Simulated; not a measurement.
# BGeHCl+ (triplet): correlated methods under varied settings

What do other methods and options give for BGeHCl+ (triplet) at this geometry, and how long do they take?

Program: an electronic-structure code, Gaussian basis. Level of theory: the settings change from run to run. These are calculated values, not measurements.

25 further runs of the same task are left out: 9 that didn't finish, 16 set aside as unsound or not needed.

### 1 The system

The geometry is a PBE0/def2-TZVP stationary point (not a proven minimum) of the parent state, kept for this charge and spin. No spin-orbit coupling is included. The filled d shell of Ge may be among the frozen orbitals whatever the setting's name suggests; the logs give the count.

4 atoms, charge 1, spin multiplicity 3.

Atoms are counted from 1 here; the program's logs count them from 0.

Bond lengths: Cl1–B2 1.724 Å, B2–Ge3 2.007 Å, Ge3–H4 1.547 Å. Angles: Cl1–B2–Ge3 123.1°, B2–Ge3–H4 123.1°.

### 2 CCSD(T)/cc-pVDZ

Contents of in.yaml:

```yaml
crystal:
  periodic: [false, false, false]
  atoms:
    - {symbol: Cl, position_ang: [0.000000, -0.101777, 2.160962]}
    - {symbol: B, position_ang: [0.000000, 0.791619, 0.686080]}
    - {symbol: Ge, position_ang: [0.000000, -0.078196, -1.122868]}
    - {symbol: H, position_ang: [0.000000, 0.724557, -2.445252]}
basis:
  gaussian: {orbitals: cc-pVDZ}
total_charge: 1
magnetization: {spin_polarized: false, initial_magnetization: 2}
hamiltonian: {xc: {name: B3LYP}}
correlation: {method: ccsd_t, electrons: outside_noble_gas}
scf: {omitted_lower_state_checks: [cluster_reference]}
```

On the command line:

```bash
$ dft run in.yaml --threads 1 --pin off --events-out ev --progress --plain --max-ram 2393MiB
```

What it wrote, cut to the lines that bear on the results:

```text
Functional definition: B3LYP
  name "B3LYP"
  cite "Stephens, Devlin, Chabalowski & Frisch, J. Phys. Chem. 98, 11623 (1994) doi:10.1021/j100096a001"
  cite "Becke, Phys. Rev. A 38, 3098 (1988) doi:10.1103/PhysRevA.38.3098"
  cite "Lee, Yang & Parr, Phys. Rev. B 37, 785 (1988) doi:10.1103/PhysRevB.37.785"
  cite "Vosko, Wilk & Nusair, Can. J. Phys. 58, 1200 (1980) doi:10.1139/p80-159"
[...]
698 factors; integrals over basis functions are off by at most 1.1e-3 eV
[...]
mean field -69723.79615852 eV, -2562.3022483391 hartree, gradient 2.2e-6 eV, S^2 2.000000; 4 other end points of the search recorded, 0 dependent functions left out
20 core orbitals not correlated: weight in the atoms' cores, before any rotation towards them, 0.999 or more for the frozen orbitals, at most 0.000 for the correlated occupied ones
reference -69653.71041874 eV, -2559.7266449079 hartree; 8, 6 occupied and 36, 38 virtual orbitals, 698 factors
second order -7.65376294 eV of doubles, -0.44682596 eV of singles
cycle   1  -8.20227465 eV  change   -1.2e-1 eV  update   1.1e-1
[...]
cycle  12  -8.55453793 eV  change    4.8e-6 eV  update   8.7e-6
perturbative correction -0.37523553 eV, -0.0137896513 hartree
Total energy: -69662.64019220 eV, -2560.0548080297 hartree
Checks for a lower state left out: cluster_reference
```

Run time: 6.5 s. Hardware: 1 thread of Intel Xeon Platinum 8488C, shared host.

From the report: correlation -8.9298 eV; T1 0.024; largest double amplitude 0.07. The orbitals are Kohn-Sham ones, so correlation energy and T1 don't compare with those on Hartree-Fock orbitals.

### 3 MP2 on ROHF/6-31G

Contents of in.yaml:

```yaml
crystal:
  periodic: [false, false, false]
  atoms:
    - {symbol: Cl, position_ang: [0.000000, -0.101777, 2.160962]}
    - {symbol: B, position_ang: [0.000000, 0.791619, 0.686080]}
    - {symbol: Ge, position_ang: [0.000000, -0.078196, -1.122868]}
    - {symbol: H, position_ang: [0.000000, 0.724557, -2.445252]}
basis:
  gaussian: {orbitals: 6-31G, fitting: {mean_field: def2-universal-jkfit}}
total_charge: 1
magnetization: {spin_polarized: false, initial_magnetization: 2}
correlation: {method: mp2, electrons: all}
scf: {lower_state_search: light}
output: {forces: true}
```

The command is unchanged.

What it wrote, cut to the lines that bear on the results:

```text
Functional definition: HF
  name "HF"
  cite "Fock, Z. Phys. 61, 126 (1930) doi:10.1007/BF01340294"
  parent pbe
[...]
487 factors; integrals over basis functions are off by at most 8.3e-2 eV
[...]
mean field -69644.20775038 eV, -2559.3774282868 hartree, gradient 1.9e-6 eV, S^2 2.000000; 6 other end points of the search recorded, 0 dependent functions left out
reference -69644.20775038 eV, -2559.3774282868 hartree; 28, 26 occupied and 25, 27 virtual orbitals, 487 factors
second order -9.32039715 eV of doubles, -0.04131601 eV of singles
[...]
Total energy: -69653.56946353 eV, -2559.7214648996 hartree
Atom 0 at     0.000000    -0.101777     2.160962 Å, force    -0.000000     1.127020     0.404488 eV/Å
Atom 1 at     0.000000     0.791619     0.686080 Å, force     0.000000    -2.259356     0.109515 eV/Å
Atom 2 at     0.000000    -0.078196    -1.122868 Å, force    -0.000000     1.465148    -0.474474 eV/Å
Atom 3 at     0.000000     0.724557    -2.445252 Å, force    -0.000000    -0.332811    -0.039529 eV/Å
Dipole moment:     0.000000     0.167302    -0.209900 e Å
```

Run time: 4.2 s. Hardware: 1 thread of Intel Xeon Platinum 8488C, shared host.

### 4 CCSD(T) on ROHF/cc-pVDZ

in.yaml, as its differences from that of step 3:

```diff
@@ -8,7 +8,6 @@
 basis:
-  gaussian: {orbitals: 6-31G, fitting: {mean_field: def2-universal-jkfit}}
+  gaussian: {orbitals: cc-pVDZ}
 total_charge: 1
 magnetization: {spin_polarized: false, initial_magnetization: 2}
-correlation: {method: mp2, electrons: all}
-scf: {lower_state_search: light}
-output: {forces: true}
+correlation: {method: ccsd_t, electrons: outside_noble_gas}
+scf: {lower_state_search: off}
```

The command is unchanged.

What it wrote, cut to the lines that bear on the results:

```text
Functional definition: HF
  name "HF"
  cite "Fock, Z. Phys. 61, 126 (1930) doi:10.1007/BF01340294"
  parent pbe
[...]
698 factors; integrals over basis functions are off by at most 1.1e-3 eV
[...]
mean field -69654.50484407 eV, -2559.7558395003 hartree, gradient 8.8e-6 eV, S^2 2.000000; 0 other end points of the search recorded, 0 dependent functions left out
20 core orbitals not correlated: weight in the atoms' cores, before any rotation towards them, 1.000 or more for the frozen orbitals, at most 0.000 for the correlated occupied ones
reference -69654.50484407 eV, -2559.7558395003 hartree; 8, 6 occupied and 36, 38 virtual orbitals, 698 factors
second order -7.04450647 eV of doubles, -0.04848408 eV of singles
cycle   1  -7.64636579 eV  change   -5.5e-1 eV  update   1.0e-1
[...]
cycle  13  -8.03600856 eV  change   -7.1e-6 eV  update   9.4e-6
perturbative correction -0.32359132 eV, -0.0118917617 hartree
Total energy: -69662.86444395 eV, -2560.0630491296 hartree
Checks for a lower state left out: stability, starts, cluster_reference, orbital_swaps, neighbouring_geometries, increment
```

Wall time 2 s (1 thread of Intel Xeon Platinum 8488C, shared host).

From the report: correlation -8.3596 eV; T1 0.032; largest double amplitude 0.07.

### 5 MP2 on ROHF/STO-3G

in.yaml, as its differences from that of step 4:

```diff
@@ -8,6 +8,5 @@
 basis:
-  gaussian: {orbitals: cc-pVDZ}
+  gaussian: {orbitals: STO-3G}
 total_charge: 1
 magnetization: {spin_polarized: false, initial_magnetization: 2}
-correlation: {method: ccsd_t, electrons: outside_noble_gas}
-scf: {lower_state_search: off}
+correlation: {method: mp2, electrons: all}
```

Launched as before.

What it wrote:

```text
Functional definition: HF
  name "HF"
  cite "Fock, Z. Phys. 61, 126 (1930) doi:10.1007/BF01340294"
  parent pbe
  exchange = exact_x
  correlation = 0
349 factors; integrals over basis functions are off by at most 4.0e-5 eV
mean field evaluation 1: about -68868.7422 eV, gradient 1.8e1 eV
mean field evaluation 2: about -68868.7633 eV, gradient 1.8e1 eV
mean field evaluation 4: about -68871.2884 eV, gradient 3.6e0 eV
mean field evaluation 8: about -68871.3871 eV, gradient 2.4e-3 eV
mean field evaluation 16: about -68871.0328 eV, gradient 1.6e-2 eV
mean field evaluation 32: about -68871.1951 eV, gradient 1.1e0 eV
mean field -68871.38552009 eV, -2530.9767351616 hartree, gradient 1.4e-6 eV, S^2 2.000000; 6 other end points of the search recorded, 0 dependent functions left out
mean field evaluation 64: about -68871.3593 eV, gradient 7.3e-1 eV
mean field evaluation 96: about -68871.0667 eV, gradient 1.6e-4 eV
reference -68871.38552009 eV, -2530.9767351616 hartree; 28, 26 occupied and 5, 7 virtual orbitals, 349 factors
second order -2.22684394 eV of doubles, -0.03098168 eV of singles
Total energy: -68873.64334571 eV, -2531.0597087227 hartree
```

Wall time 1.3 s (1 thread of Intel Xeon Platinum 8488C, shared host).

### 6 CISD/cc-pVDZ

in.yaml, as its differences from that of step 5:

```diff
@@ -8,5 +8,7 @@
 basis:
-  gaussian: {orbitals: STO-3G}
+  gaussian: {orbitals: cc-pVDZ}
 total_charge: 1
 magnetization: {spin_polarized: false, initial_magnetization: 2}
-correlation: {method: mp2, electrons: all}
+correlation: {active_space: {ras: {orbitals: [6, 2, 36], electrons: 14, max_holes: 2, max_particles: 2}, fixed_orbitals: true}}
+scf: {lower_state_search: off}
+output: {forces: true}
```

Launched as before.

What it wrote, cut to the lines that bear on the results:

```text
Functional definition: HF
  name "HF"
  cite "Fock, Z. Phys. 61, 126 (1930) doi:10.1007/BF01340294"
  parent pbe
[...]
698 factors; integrals over basis functions are off by at most 1.1e-3 eV
[...]
mean field -69654.50484407 eV, -2559.7558395003 hartree, gradient 8.8e-6 eV, S^2 2.000000; 0 other end points of the search recorded, 0 dependent functions left out
reference -69654.50484407 eV, -2559.7558395003 hartree; 28, 26 occupied and 36, 38 virtual orbitals, 698 factors
state -69661.72331817 eV, -2560.0211135309 hartree
[...]
Total energy: -69661.72331817 eV, -2560.0211135309 hartree
Atom 0 at     0.000000    -0.101777     2.160962 Å, force    -0.000000     1.839958    -0.985561 eV/Å
Atom 1 at     0.000000     0.791619     0.686080 Å, force     0.000000    -2.827892     1.545383 eV/Å
Atom 2 at     0.000000    -0.078196    -1.122868 Å, force     0.000000     1.340050    -0.590708 eV/Å
Atom 3 at     0.000000     0.724557    -2.445252 Å, force    -0.000000    -0.352116     0.030886 eV/Å
Dipole moment:    -0.000000     0.192395    -0.131865 e Å
Checks for a lower state left out: starts, cluster_reference, orbital_swaps, neighbouring_geometries, increment
```

It took 14 s on 1 thread of Intel Xeon Platinum 8488C, shared host.

From the report: 204,058 determinants.

### 7 CCSD(T) on ROHF/cc-pVDZ

in.yaml, as its differences from that of step 6:

```diff
@@ -11,4 +11,2 @@
 magnetization: {spin_polarized: false, initial_magnetization: 2}
-correlation: {active_space: {ras: {orbitals: [6, 2, 36], electrons: 14, max_holes: 2, max_particles: 2}, fixed_orbitals: true}}
-scf: {lower_state_search: off}
-output: {forces: true}
+correlation: {method: ccsd_t, electrons: valence, diis_vectors: 2}
```

Launched as before.

What it wrote, cut to the lines that bear on the results:

```text
Functional definition: HF
  name "HF"
  cite "Fock, Z. Phys. 61, 126 (1930) doi:10.1007/BF01340294"
  parent pbe
[...]
698 factors; integrals over basis functions are off by at most 1.1e-3 eV
[...]
mean field -69654.50484407 eV, -2559.7558395003 hartree, gradient 8.8e-6 eV, S^2 2.000000; 7 other end points of the search recorded, 0 dependent functions left out
[...]
determinant -69654.50484407 eV, -2559.7558395003 hartree, with singles and doubles -69663.03224062 eV, -2560.0692155435 hartree
determinant -69653.83435654 eV, -2559.7311995381 hartree, with singles and doubles -69661.88422933 eV, -2560.0270269067 hartree
15 core orbitals not correlated: weight in the atoms' cores, before any rotation towards them, 1.000 or more for the frozen orbitals, at most 0.000 for the correlated occupied ones
reference -69654.50484407 eV, -2559.7558395003 hartree; 13, 11 occupied and 36, 38 virtual orbitals, 698 factors
second order -7.54238624 eV of doubles, -0.05649174 eV of singles
cycle   1  -8.52811838 eV  change   -7.2e-4 eV  update   2.4e-3
[...]
cycle  11  -8.52957923 eV  change    8.7e-6 eV  update   1.1e-5
perturbative correction -0.35242301 eV, -0.0129513068 hartree
Total energy: -69663.38684631 eV, -2560.0822470622 hartree
```

Run time: 15 s. Hardware: 1 thread of Intel Xeon Platinum 8488C, shared host.

From the report: correlation -8.8820 eV; T1 0.025; largest double amplitude 0.06.

### 8 MP2 on UHF/cc-pVDZ

in.yaml, as its differences from that of step 7:

```diff
@@ -10,3 +10,4 @@
 total_charge: 1
-magnetization: {spin_polarized: false, initial_magnetization: 2}
-correlation: {method: ccsd_t, electrons: valence, diis_vectors: 2}
+magnetization: {spin_polarized: true, initial_magnetization: 2}
+correlation: {method: mp2, electrons: outside_noble_gas}
+scf: {lower_state_search: off}
```

Launched as before.

What it wrote, cut to the lines that bear on the results:

```text
Functional definition: HF
  name "HF"
  cite "Fock, Z. Phys. 61, 126 (1930) doi:10.1007/BF01340294"
  parent pbe
[...]
698 factors; integrals over basis functions are off by at most 1.1e-3 eV
[...]
mean field -69654.64180703 eV, -2559.7608727964 hartree, gradient 5.6e-6 eV, S^2 2.042817; 0 other end points of the search recorded, 0 dependent functions left out
20 core orbitals not correlated: weight in the atoms' cores, before any rotation towards them, 1.000 or more for the frozen orbitals, at most 0.000 for the correlated occupied ones
reference -69654.64180703 eV, -2559.7608727964 hartree; 8, 6 occupied and 36, 38 virtual orbitals, 698 factors
second order -6.94196664 eV of doubles, -0.00000000 eV of singles
Total energy: -69661.58377367 eV, -2560.0159853648 hartree
Checks for a lower state left out: stability, starts, cluster_reference, orbital_swaps, neighbouring_geometries, increment
```

Wall time 0.96 s (1 thread of Intel Xeon Platinum 8488C, shared host).

From the report: ⟨S²⟩ of the determinant 2.043 (pure triplet: 2.00).

### 9 HF/cc-pVDZ

in.yaml, as its differences from that of step 8:

```diff
@@ -11,3 +11,3 @@
 magnetization: {spin_polarized: true, initial_magnetization: 2}
-correlation: {method: mp2, electrons: outside_noble_gas}
-scf: {lower_state_search: off}
+hamiltonian: {xc: hf, pseudopotentials: {relativity: none}}
+output: {orbitals: {seedname: orbitals}}
```

The command is unchanged.

What it wrote:

```text
Functional definition: HF
  name "HF"
  cite "Fock, Z. Phys. 61, 126 (1930) doi:10.1007/BF01340294"
  parent pbe
  exchange = exact_x
  correlation = 0
698 factors; integrals over basis functions are off by at most 1.1e-3 eV
mean field evaluation 1: about -69651.8920 eV, gradient 1.6e1 eV
mean field evaluation 2: about -69651.9300 eV, gradient 1.6e1 eV
mean field evaluation 4: about -69654.5061 eV, gradient 2.3e0 eV
mean field evaluation 8: about -69654.6401 eV, gradient 1.9e-1 eV
mean field evaluation 16: about -69653.0757 eV, gradient 7.9e0 eV
mean field evaluation 32: about -69654.0207 eV, gradient 1.2e0 eV
mean field evaluation 64: about -69653.9115 eV, gradient 5.9e-1 eV
mean field -69654.64180703 eV, -2559.7608727964 hartree, gradient 1.7e-5 eV, S^2 2.042817; 3 other end points of the search recorded, 0 dependent functions left out
reference -69654.64180703 eV, -2559.7608727964 hartree; 28, 26 occupied and 36, 38 virtual orbitals, 698 factors
Total energy: -69654.64180703 eV, -2559.7608727964 hartree
```

Wall time 3.6 s (1 thread of Intel Xeon Platinum 8488C, shared host).

From the report: ⟨S²⟩ of the determinant 2.043 (pure triplet: 2.00).

### 10 CISD/def2-mTZVP

Contents of in.yaml:

```yaml
crystal:
  periodic: [false, false, false]
  atoms:
    - {symbol: Cl, position_ang: [0.000000, -0.101777, 2.160962]}
    - {symbol: B, position_ang: [0.000000, 0.791619, 0.686080]}
    - {symbol: Ge, position_ang: [0.000000, -0.078196, -1.122868]}
    - {symbol: H, position_ang: [0.000000, 0.724557, -2.445252]}
basis:
  gaussian: {orbitals: def2-mTZVP}
total_charge: 1
magnetization: {spin_polarized: false, initial_magnetization: 2}
correlation: {active_space: {ras: {orbitals: [6, 2, 52], electrons: 14, max_holes: 2, max_particles: 2}, fixed_orbitals: true}}
```

Launched as before.

What it wrote:

```text
Functional definition: HF
  name "HF"
  cite "Fock, Z. Phys. 61, 126 (1930) doi:10.1007/BF01340294"
  parent pbe
  exchange = exact_x
  correlation = 0
737 factors; integrals over basis functions are off by at most 7.9e-4 eV
mean field evaluation 1: about -69652.4078 eV, gradient 2.3e1 eV
mean field evaluation 2: about -69652.4124 eV, gradient 2.3e1 eV
mean field evaluation 4: about -69655.1924 eV, gradient 3.3e0 eV
mean field evaluation 8: about -69655.3090 eV, gradient 2.9e-1 eV
mean field evaluation 16: about -69654.6759 eV, gradient 1.1e0 eV
mean field evaluation 32: about -69655.2600 eV, gradient 2.0e0 eV
mean field -69655.31030572 eV, -2559.7854396702 hartree, gradient 1.9e-6 eV, S^2 2.000000; 7 other end points of the search recorded, 0 dependent functions left out
reference -69655.31030572 eV, -2559.7854396702 hartree; 28, 26 occupied and 52, 54 virtual orbitals, 737 factors
state -69662.53102754 eV, -2560.0507963025 hartree
Total energy: -69662.53102754 eV, -2560.0507963025 hartree
```

Run time: 21 s. Hardware: 1 thread of Intel Xeon Platinum 8488C, shared host; peak memory 0.3 GiB.

From the report: 424,970 determinants.

### 11 All runs side by side

Where basis and cores are those of an earlier UCCSDT(Q)/cc-pVDZ run (-69662.9431 eV), and the state is the same kind, the miss against it is given.

```tsv
level	correlated	functions	energy (eV)	from UCCSDT(Q) (meV)	time
CCSD(T)/cc-pVDZ (on B3LYP orbitals)	outside noble gas	64	-69662.6402	303.0	6.5 s
MP2 on ROHF/6-31G	all	53	-69653.5695		4.2 s
CCSD(T) on ROHF/cc-pVDZ	outside noble gas	64	-69662.8644	78.7	2 s
MP2 on ROHF/STO-3G	all	33	-68873.6433		1.3 s
CISD/cc-pVDZ	outside noble gas	64	-69661.7233	1219.8	14 s
CCSD(T) on ROHF/cc-pVDZ	valence	64	-69663.3868		15 s
MP2 on UHF/cc-pVDZ	outside noble gas	64	-69661.5838	1359.4	0.96 s
HF/cc-pVDZ		64	-69654.6418		3.6 s
CISD/def2-mTZVP	outside noble gas	80	-69662.5310		21 s
```

### 12 Outcome

```
quantity                       value
    runs                           9
quickest  MP2 on UHF/cc-pVDZ, 0.96 s
 slowest       CISD/def2-mTZVP, 21 s
```

In words: Total energies in different bases, with other cores or another treatment of relativity can't be set against each other. CISD/def2-mTZVP took 22 times as long as MP2 on UHF/cc-pVDZ; the jobs differ in more than the method. Among the correlated runs with a miss given, it spans +79 to +1359 meV. Cores frozen from Kohn-Sham orbitals shift the total energy.
